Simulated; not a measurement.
# Zr(001) (P6_3/mmc bulk, slab 15 Å thick): relaxation and tunnelling images, part 2 of 2

Aim: relax Zr(001) (P6_3/mmc bulk, slab 15 Å thick), then simulate its STM images at several biases.

DFT LDA, scalar-relativistic, plane waves, PAW. The steps go on from the part before.

### 3 Densities by energy window

The windows are in eV from the zero of bias; a denser mesh resolves them.

File input.yaml:

```yaml
crystal:
  lattice:
    - [3.23199822, 0.0, 0.0]
    - [-1.61599911, 2.79899257, 0.0]
    - [0.0, 0.0, 33.4409998538]
  atoms:
    - { symbol: Zr, position: [0.6666666671, 0.3333333329, 0.269130709] }
    - { symbol: Zr, position: [0.3333333329, 0.6666666659, 0.3460871393] }
    - { symbol: Zr, position: [0.6666666671, 0.3333333329, 0.4230435697] }
    - { symbol: Zr, position: [0.3333333329, 0.6666666659, 0.4973909024] }
    - { symbol: Zr, position: [0.6666666671, 0.3333333329, 0.5717871811] }
    - { symbol: Zr, position: [0.3333333329, 0.6666666659, 0.6475484026] }
    - { symbol: Zr, position: [0.6666666671, 0.3333333329, 0.7179915481] }
basis:
  ecutwfc: 420.0
  fft_grid_basis: typed
kpoints:
  mp_grid: { grid: [18, 18, 1] }
hamiltonian:
  xc: lda
  pseudopotentials: { kind: paw }
scf:
  occupations: { method: gaussian, width: 0.1 }
output:
  forces: true
  eigenvalues: true
  band_densities:
    - { e_range: [-2.0, -1.0] }
    - { e_range: [-1.0, -0.5] }
    - { e_range: [-0.5, -0.25] }
    - { e_range: [-0.25, 0.0] }
    - { e_range: [0.0, 0.25] }
    - { e_range: [0.25, 0.5] }
    - { e_range: [0.5, 1.0] }
    - { e_range: [1.0, 1.5] }
  band_residual_tolerance: 1.0e-05
  write_potential: true
  elf: true
  write_density: true
  volumetric_format: npy
efield:
  axis: 3
  dipole_correction: true
  ramp_width: 0.04
checkpoint:
  read: start.run
  write: ck
  compress: false
  write_wavefunctions: false
  write_every: 100000
```

Command:

```bash
$ dft run input.yaml --threads 1 --pin off --max-ram 2211MiB --backend cpu --events-out ev --progress --plain --runs-dir out
```

Output:

```text
Warning: RAYON_NUM_THREADS=1 ignored (pool sized by the plan → 1); use --threads N
Engine: dft, aarch64-unknown-linux-gnu
Pseudopotentials: kind: paw
Pseudopotential: Zr, paw, valence charge 12, recommended cutoff 420 eV (normal), Zr.paw
Functional definition: SPW92
  exchange = slater_x
  correlation = pw_c
Crystal: 7 atoms, lattice volume = 302.519 Å³
Basis set: ecut = 420 eV, 6027 PW (Γ)
Bands: 51, of which v1, the nominal top of the filled ones, is band 42 counted from 1 (41 counted from 0)
Symmetry: 6 space group operations
Space group: P3m1 (ITA 156), of the structure as read, at distance tolerance 6.7e-5 Å
k-points: 37 of 324 (time reversal used)
Non-local potential: Zr, projectors of the file, l = 0: 3, l = 1: 2, l = 2: 2, l = 3: 2
PAW form: soft (Blöchl's): semilocal exchange-correlation on the pseudo side does not see the compensation charge
PAW frozen core: Zr, regenerated for the run's functional, and the local potential with it (the file was generated under x = pbe(κ = 0.804, μ = 0.2195149727645171), c = pbe(β = 0.06672455060314922))
PAW one-centre angular grid: Zr, 590 points (default); XC on 64 Gauss nodes
Initial density: read from a saved state, or passed on in memory by an earlier SCF of this step, an earlier step, the calling program or the single point that the run made first
Stability of the state it starts from, as read at its close in the unpolarized treatment: not read negative (Ritz values of 1 − χ₀K, real part plus size of imaginary part, from 1.1 to 1.5, by its mixing steps under the symmetry group of the SCF that read it)
Initial wavefunctions: pseudopotential atomic-orbital guess
Functional: x = slater, c = lda
iter 1 solved again at ethr=4.33e-5 eV; its pass at ethr=3.10e-3 eV (dr2=3.63e-2 eV) is discarded
SCF iter   1: F=—  HF=-28540.020229 eV  |F-HF|=—  |Δ(HF+E_count)|=         —  Δρ=6.18e-4  dr2=4.08e-2  ethr=4.33e-5  p=0.002 e·Å  D=1.19e-3 V/Å  ΔV_dip=-0.04 eV  dr2_dipole=1.22e-2  V_vac-E_F(+/−)=4.38/4.42 eV  ⟨swp⟩=2.8  Hψ=11447  notcnv=0
efield: sawtooth ramp at fractional position 0.9800 (handed on by an earlier solve), width 0.0400; the density the first Hamiltonian is built on has a dipole p = 0.002 e·Å; the dipole correction subtracts the counter field D = 1.19e-3 V/Å, which shifts the + side's vacuum level by -0.04 eV against the − side's; the planar-averaged density in the ramp window peaks in size at 3.0e-7 e/Å³
preconditioner: auto → LDOS  [metal: Δε(μ)=0.018 eV  Ē_g=2.441 eV  σ=0.100 eV  W_gap=0.10  n_scr=22 (ndim 8)  ℏωp=11.3 eV  f_vac=0.423  D(μ)=8.08/eV (n_scr^D=22)  β→1.0]
SCF iter   2: F=—  HF=-28540.019617 eV  |F-HF|=—  |Δ(HF+E_count)|=   6.12e-4  Δρ=1.95e-4  dr2=8.29e-4  ethr=4.33e-5  p=0.003 e·Å  D=1.62e-3 V/Å  ΔV_dip=-0.05 eV  dr2_dipole=2.41e-4  V_vac-E_F(+/−)=4.37/4.43 eV  ⟨swp⟩=1.0  Hψ=1887  notcnv=0
SCF iter   3: F=—  HF=-28540.019629 eV  |F-HF|=—  |Δ(HF+E_count)|=   1.22e-5  Δρ=4.22e-5  dr2=2.24e-5  ethr=9.87e-7  p=0.003 e·Å  D=1.57e-3 V/Å  ΔV_dip=-0.05 eV  dr2_dipole=7.74e-7  V_vac-E_F(+/−)=4.37/4.42 eV  ⟨swp⟩=1.6  Hψ=1990  notcnv=0
SCF iter   4: F=—  HF=-28540.019301 eV  |F-HF|=—  |Δ(HF+E_count)|=   3.28e-4  Δρ=1.75e-5  dr2=5.43e-6  ethr=2.66e-8  p=0.003 e·Å  D=1.57e-3 V/Å  ΔV_dip=-0.05 eV  dr2_dipole=7.48e-8  V_vac-E_F(+/−)=4.36/4.42 eV  ⟨swp⟩=2.6  Hψ=2616  notcnv=0
SCF iter   5: F=—  HF=-28540.019300 eV  |F-HF|=—  |Δ(HF+E_count)|=   7.80e-8  Δρ=5.70e-6  dr2=6.07e-7  ethr=6.47e-9  p=0.003 e·Å  D=1.54e-3 V/Å  ΔV_dip=-0.05 eV  dr2_dipole=2.38e-8  V_vac-E_F(+/−)=4.36/4.42 eV  ⟨swp⟩=2.0  Hψ=2316  notcnv=0
SCF iter   6: F=-28540.019300 eV  HF=-28540.019300 eV  |F-HF|=4.74e-8  |Δ(HF+E_count)|=   7.02e-9  Δρ=2.10e-6  dr2=6.32e-8  ethr=1.19e-10  p=0.003 e·Å  D=1.53e-3 V/Å  ΔV_dip=-0.05 eV  dr2_dipole=1.59e-9  V_vac-E_F(+/−)=4.36/4.42 eV  ⟨swp⟩=20.1  Hψ=16760  notcnv=0
SCF 1 converged in 6 iterations: F = -28540.019300 eV  dr2 = 6.32e-8
NSCF: frozen V_eff on 37 k-points
efield: sawtooth ramp at fractional position 0.9800 (kept from the solve that this one continues, or follows in the run), width 0.0400; the density the first Hamiltonian is built on has a dipole p = 0.003 e·Å; the dipole correction subtracts the counter field D = 1.53e-3 V/Å, which shifts the + side's vacuum level by -0.05 eV against the − side's; the planar-averaged density in the ramp window peaks in size at 3.0e-7 e/Å³
WARN: The output density's exchange-correlation potential varies sharply where the density is thin. Do not read a vacuum level from v_tot or v_xc, or from such a field of the output density. On a cell that repeats whose density bears no net charge and no dipole along the vacuum's axis use v_es (v_loc + v_h of the components); under efield.dipole_correction with no amplitude use v_es + v_field, which holds any external_charges[].barrier, or the levels of the report's work_function block, which leave it out; under a non-zero efield.amplitude the vacuum is tilted and has no level; on a cell that repeats and bears such a dipole with no correction it is tilted too, and efield.dipole_correction with no amplitude gives each side of its ramp a level where efield: is served; in a cell that repeats whose density bears a net charge (total_charge, or a fill off its count) it is curved and has none; of a slab under crystal.periodic whose density bears no net charge use v_es, which has a level on each side, short of where the two are joined; of another it falls or rises all the way out and has none; of a slab beside external_charges read slab_vacuum_level instead, which it has where they leave it neutral. The grid or the basis barely resolves most such structure, and the values can differ between equally converged runs; as a rule a tighter scf.convergence.dr2_threshold does not remove it. Where the density itself ripples (under the LDA too) a higher basis.ecutwfc lessens it. The files hold the spikes' plane waves up to the density's cutoff. Files: v_tot_of_output_density and the like, and their columns of v_z.tsv (output.write_potential); v_xc_of_output_density and the like, and their columns of v_comp_z.tsv (output.write_potential_components). Measured: with its Gaussian average of σ = 0.25 Å subtracted twice, the exchange-correlation potential is over 0.1 eV at 191 of the grid points where the equally averaged density (valence and model cores) is under 1e-3 e/Å³, and 0.213 eV at the most among them, at an averaged density of 1.6e-5 e/Å³. The input density's (outcome.potential() and, of a run that writes arrays, v_tot and v_xc) is over 0.1 eV, so measured, at 191 points of its own thin density, 0.213 eV at the most. See output.write_potential in the manual, Limitations
SCF converged after 6 iterations
Free energy (F): -28540.019300 eV
Harris-Foulkes:  -28540.019300 eV  (|F-HF|=4.74e-8)
Internal energy: -28539.978715 eV  (E = F + TS)
E sigma→0 (E₀):  -28539.999008 eV
Entropy (-TS):   -0.040585 eV (-5.798 meV/atom)
Fermi energy:    5.443626 eV
Dipole field:    D = 0.001575 V/Å  (p = 0.002632 e·Å, saw-weighted, corrected)
Work function:   Φ+ = 4.3635 eV   Φ− = 4.4161 eV
Levels:          The Fermi level and band energies are counted from a zero that moves with the ramp; work functions are not
--- Per-component energies (eV) ---
  E_band       = -1390.545189
  E_kinetic    = 2329.540921
  E_local      = -94534.312911  (includes V_loc(G=0)·N_el)
  E_nonlocal   = 595.984255
  E_hartree    = 46067.102256
  E_xc         = -1118.822513
  E_vxc        = -1328.426058  (∫ρ·V_xc dr)
  E_paw        = -19945.877794  (= ΣΔE_a)
  E_vpaw       = -587.573542  (= ΣTr[D̂ρ^β])
  E_aug_tail   = 0.000161  (compensation charges beyond the density's cutoff)
  E_efield     = 0.000002  (sawtooth field / dipole correction)
  E_vefield    = 0.017078  (∫n·V_field dr)
  E_ewald      = 38063.814100
  E_core_change = 2.592806  (= ΣΔE_core)
  E_smearing   = -0.040585  (= −TS)
  E_closure    = -0.000000  (closes the sum)
  Σ components = -28540.019300   (vs F -28540.019300, Δ=0.00e0)
--- Forces (eV/Å), atoms counted from 1 ---
  atom   1  Zr    -0.00000000     0.00000000     0.87356382
  atom   2  Zr    -0.00000000    -0.00000000    -0.65008153
  atom   3  Zr     0.00000000     0.00000000    -0.18844866
  atom   4  Zr     0.00000000    -0.00000000    -0.00479615
  atom   5  Zr     0.00000000     0.00000000    -0.03897517
  atom   6  Zr     0.00000000    -0.00000000     0.09710061
  atom   7  Zr     0.00000000     0.00000000    -0.08955543
  max |Σ_I F_I| component: 1.19e-3 eV/Å
--- Band table (eV; the first three rows and the last of 37) ---
  k-point 0: bands = ["-43.4673", "-43.3693", "-43.2054", "-43.1454", "-43.0944", "-43.0485", "-42.9655", "-21.8636", "-21.7922", "-21.6840", "-21.4020", "-21.1337", "-21.1323", "-21.1323", "-21.0524", "-21.0524", "-20.9088", "-20.9088", "-20.8904", "-20.8542", "-20.8542", "-20.8064", "-20.8064", "-20.7645", "-20.7645", "-20.7308", "-20.6941", "-20.6941", "-0.0895", "0.3530", "0.9180", "1.5662", "2.0603", "2.3103", "2.3625", "5.2795", "5.3401", "5.8330", "5.8832", "5.9886", "5.9886", "6.0350", "6.0350", "6.1541", "6.1541", "6.2008", "6.2369", "6.2369", "6.3653", "6.3653", "6.3947"]
  k-point 1: bands = ["-43.4647", "-43.3664", "-43.2018", "-43.1425", "-43.0920", "-43.0468", "-42.9637", "-21.8546", "-21.7859", "-21.6804", "-21.4042", "-21.1648", "-21.1374", "-21.1338", "-21.0726", "-21.0581", "-20.9285", "-20.9158", "-20.9035", "-20.8699", "-20.8597", "-20.8160", "-20.8110", "-20.7856", "-20.7677", "-20.7302", "-20.7102", "-20.6975", "-0.0023", "0.4371", "0.9997", "1.6473", "2.1449", "2.3938", "2.4451", "5.2117", "5.3172", "5.6719", "5.7586", "5.8968", "5.9501", "6.0207", "6.0507", "6.0904", "6.0951", "6.2253", "6.2297", "6.3044", "6.3096", "6.3983", "6.4316"]
  k-point 2: bands = ["-43.4572", "-43.3579", "-43.1914", "-43.1343", "-43.0851", "-43.0421", "-42.9584", "-21.8287", "-21.7677", "-21.6704", "-21.4129", "-21.2292", "-21.1764", "-21.1521", "-21.1172", "-21.0745", "-20.9848", "-20.9488", "-20.9357", "-20.9147", "-20.8756", "-20.8527", "-20.8244", "-20.8212", "-20.7771", "-20.7595", "-20.7301", "-20.7074", "0.2515", "0.6803", "1.2338", "1.8777", "2.3856", "2.6297", "2.6804", "4.9909", "5.2100", "5.3085", "5.5288", "5.6045", "5.7132", "5.7767", "5.9371", "5.9944", "6.2216", "6.2418", "6.2632", "6.3851", "6.4269", "6.4482", "6.4926"]
  k-point 36: bands = ["-43.3686", "-43.2584", "-43.0475", "-43.0315", "-43.0144", "-43.0011", "-42.8991", "-21.6558", "-21.6471", "-21.6306", "-21.6215", "-21.6039", "-21.5794", "-21.5387", "-21.5201", "-21.4757", "-21.3608", "-21.3598", "-21.3106", "-21.2689", "-21.1776", "-21.1736", "-21.1101", "-21.0955", "-21.0037", "-20.9740", "-20.8926", "-20.8623", "3.2935", "3.5945", "3.9061", "3.9179", "3.9672", "3.9685", "4.0048", "4.0802", "4.1713", "4.2718", "4.3398", "4.5809", "4.6720", "5.4628", "5.5052", "5.5193", "5.5778", "5.5809", "5.6066", "5.6655", "5.7106", "5.7913", "7.2549"]
--- Band densities, each state counted as filled ---
  window                                       electrons  max residual (eV)  cut levels
  e_range: [-2, -1]                             8.290123             3.4e-9           0
  e_range: [-1, -0.5]                           5.302469             3.4e-9           0
  e_range: [-0.5, -0.25]                        1.370370             3.5e-9           0
  e_range: [-0.25, 0]                           2.049383             4.7e-9           0
  e_range: [0, 0.25]                            2.864198             4.7e-6           0
  e_range: [0.25, 0.5]                          3.555556             3.4e-6           0
  e_range: [0.5, 1]                             6.111111             2.4e-6           0
  e_range: [1, 1.5]                             6.308642             2.9e-6           0
```

Run time: 3.2 min. Hardware: 1 thread of Arm Neoverse V1, shared host; peak memory 0.81 GiB.

Read from this run: work function 4.36 eV (top face), 4.42 eV (bottom face).

band_densities.tsv:

```
# window	n_electrons	max_residual_ev	n_cut_levels
# fermi_ev = 5.443626
# range_zeros_ev = 5.443626
# range_zeros_ev: from where a range's energies are measured, in spin up and in spin down where the run solves two channels
e_range_-2_-1	8.290123	3.383e-9	0
e_range_-1_-0.5	5.302469	3.397e-9	0
e_range_-0.5_-0.25	1.370370	3.516e-9	0
e_range_-0.25_0	2.049383	4.671e-9	0
e_range_0_0.25	2.864198	4.745e-6	0
e_range_0.25_0.5	3.555556	3.449e-6	0
e_range_0.5_1	6.111111	2.363e-6	0
e_range_1_1.5	6.308642	2.876e-6	0
```

### 4 Tersoff–Hamann images

Tersoff–Hamann simulation (s-wave tip); biases are sample biases.

Images at several biases, each described by its contrast.

```csv
bias,set point (e/Å³),corrugation,brightest over
−2.00 V,5.8 × 10⁻³,5 pm,hollow sites
−1.00 V,4.9 × 10⁻³,5 pm,hollow sites
−0.50 V,3.1 × 10⁻³,11 pm,hollow sites
−0.25 V,2.0 × 10⁻³,13 pm,hollow sites
+0.25 V,1.6 × 10⁻³,18 pm,hollow sites
+0.50 V,3.2 × 10⁻³,20 pm,Zr atoms about 2.4 Å below slab's top atoms and hollow sites
+1.00 V,5.2 × 10⁻³,17 pm,Zr atoms about 2.4 Å below slab's top atoms
+1.50 V,7.6 × 10⁻³,10 pm,Zr atoms about 2.4 Å below slab's top atoms
```

The slab has states at the Fermi level, though not all of them need reach the top face. Its work function (top face) is 4.36 eV.

Constant-current image at a set point of 7.7 × 10⁻⁴ e/Å³, bias −0.25 V (filled states), over one surface cell. Columns run along a, rows up along b; exposed atoms at Zr (0.67, 0.33), Zr (0.33, 0.67).

Ten even steps from ' ' (0.00 pm) to '@' (8.25 pm):
```
@@@@%%##**++========++**##%%@@@@
@@%%%%##**++++==++++**##%%%%@@@@
%%####**++++++++++++**####%%%%%%
##****++++++++++++++****########
++++++++++++++++++++++++++****++
====++++++++++++++==============
======++++++++======------------
--==++++++++++==--::::......::::
====++++++++====::....    ....::
==++******++==--::..      ..::--
++**####**++==--..        ..--==
####%%####++==--..      ..--==++
%%%%%%%%##**==--........--==**##
@@@@@@%%##**==--::..::--==**##%%
@@@@@@%%##++==--::::--==++##%%@@
@@@@@@%%##++====--====++##%%@@@@
```

The brightest spots lie over hollow sites; the darkest points are over the top Zr atoms. The corrugation is 8 pm at a mean tip height of 3.0 Å. So weak a contrast depends on the k-mesh and on the tip.

Constant-current image at a set point of 6.2 × 10⁻⁴ e/Å³, bias +0.25 V (empty states), over one surface cell. Columns run along a, rows up along b; exposed atoms at Zr (0.67, 0.33), Zr (0.33, 0.67).

Values in pm, 16 rows by 16 columns:
```
11.94 11.65 11.08 10.31  9.45  8.62  7.96  7.59  7.59  7.96  8.62  9.45 10.31 11.08 11.65 11.94
11.37 11.08 10.62 10.07  9.50  9.00  8.66  8.54  8.66  9.00  9.50 10.07 10.62 11.08 11.37 11.48
10.49 10.31 10.07  9.80  9.54  9.34  9.22  9.22  9.34  9.54  9.80 10.07 10.31 10.49 10.59 10.59
 9.40  9.45  9.50  9.54  9.57  9.58  9.59  9.58  9.57  9.54  9.50  9.45  9.40  9.37  9.35  9.37
 8.26  8.62  9.00  9.34  9.58  9.71  9.71  9.58  9.34  9.00  8.62  8.26  7.97  7.81  7.81  7.97
 7.23  7.96  8.66  9.22  9.59  9.71  9.59  9.22  8.66  7.96  7.23  6.58  6.13  5.96  6.13  6.58
 6.51  7.59  8.54  9.22  9.58  9.58  9.22  8.54  7.59  6.51  5.45  4.60  4.12  4.12  4.60  5.45
 6.25  7.59  8.66  9.34  9.57  9.34  8.66  7.59  6.25  4.82  3.52  2.60  2.27  2.60  3.52  4.82
 6.51  7.96  9.00  9.54  9.54  9.00  7.96  6.51  4.82  3.13  1.74  0.95  0.95  1.74  3.13  4.82
 7.23  8.62  9.50  9.80  9.50  8.62  7.23  5.45  3.52  1.74  0.47  0.00  0.47  1.74  3.52  5.45
 8.26  9.45 10.07 10.07  9.45  8.26  6.58  4.60  2.60  0.95  0.00  0.00  0.95  2.60  4.60  6.58
 9.40 10.31 10.62 10.31  9.40  7.97  6.13  4.12  2.27  0.95  0.47  0.95  2.27  4.12  6.13  7.97
10.49 11.08 11.08 10.49  9.37  7.81  5.96  4.12  2.60  1.74  1.74  2.60  4.12  5.96  7.81  9.37
11.37 11.65 11.37 10.59  9.35  7.81  6.13  4.60  3.52  3.13  3.52  4.60  6.13  7.81  9.35 10.59
11.94 11.94 11.48 10.59  9.37  7.97  6.58  5.45  4.82  4.82  5.45  6.58  7.97  9.37 10.59 11.48
12.14 11.94 11.37 10.49  9.40  8.26  7.23  6.51  6.25  6.51  7.23  8.26  9.40 10.49 11.37 11.94
```

The brightest spots lie over hollow sites, with weaker maxima over the Zr atoms about 2.4 Å below the slab's top atoms; the darkest points are over the top Zr atoms. The corrugation is 12 pm at a mean tip height of 3.0 Å.

### 5 More from the same densities

Decay of the current with height.

Near 4 Å the plane average falls as exp(−2.13 z/Å), a factor of 8.4 per ångström, which gives an apparent barrier of 4.3 eV (0.952 eV Å² times the slope squared). The vacuum level lies 4.36 eV above zero bias. 

Shares of each window's states by atomic plane (%), top plane first:

| window (eV) | states | 1 Zr | 2 Zr | 3 Zr | 4 Zr | 5 Zr | 6 Zr | 7 Zr |
| --- | --- | --- | --- | --- | --- | --- | --- | --- |
| -2 to -1 | 8.29 | 14 | 15 | 13 | 15 | 14 | 15 | 14 |
| -1 to -0.5 | 5.30 | 13 | 13 | 16 | 13 | 15 | 16 | 14 |
| -0.5 to -0.25 | 1.37 | 20 | 9 | 11 | 10 | 13 | 11 | 26 |
| -0.25 to +0 | 2.05 | 24 | 9 | 10 | 8 | 11 | 11 | 28 |
| +0 to +0.25 | 2.86 | 16 | 10 | 13 | 16 | 13 | 12 | 20 |
| +0.25 to +0.5 | 3.56 | 19 | 10 | 14 | 14 | 13 | 11 | 20 |
| +0.5 to +1 | 6.11 | 18 | 14 | 12 | 13 | 13 | 14 | 16 |
| +1 to +1.5 | 6.31 | 15 | 15 | 15 | 16 | 14 | 13 | 12 |

### 6 Summary of results

What follows sums up all 2 parts.

| quantity | value |
| --- | --- |
| work function, top face | 4.36 eV |
| gap of the slab on its mesh | none (metal) |
| corrugation at −0.25 V, tip 3.0 Å up | 8 pm |
| corrugation at +0.25 V, tip 3.0 Å up | 12 pm |

In words: At −0.25 V the brightest spots lie over hollow sites; the darkest points are over the top Zr atoms. At +0.25 V the brightest spots lie over hollow sites, with weaker maxima over the Zr atoms about 2.4 Å below the slab's top atoms; the darkest points are over the top Zr atoms. A real tip's own states and forces would change the contrast.
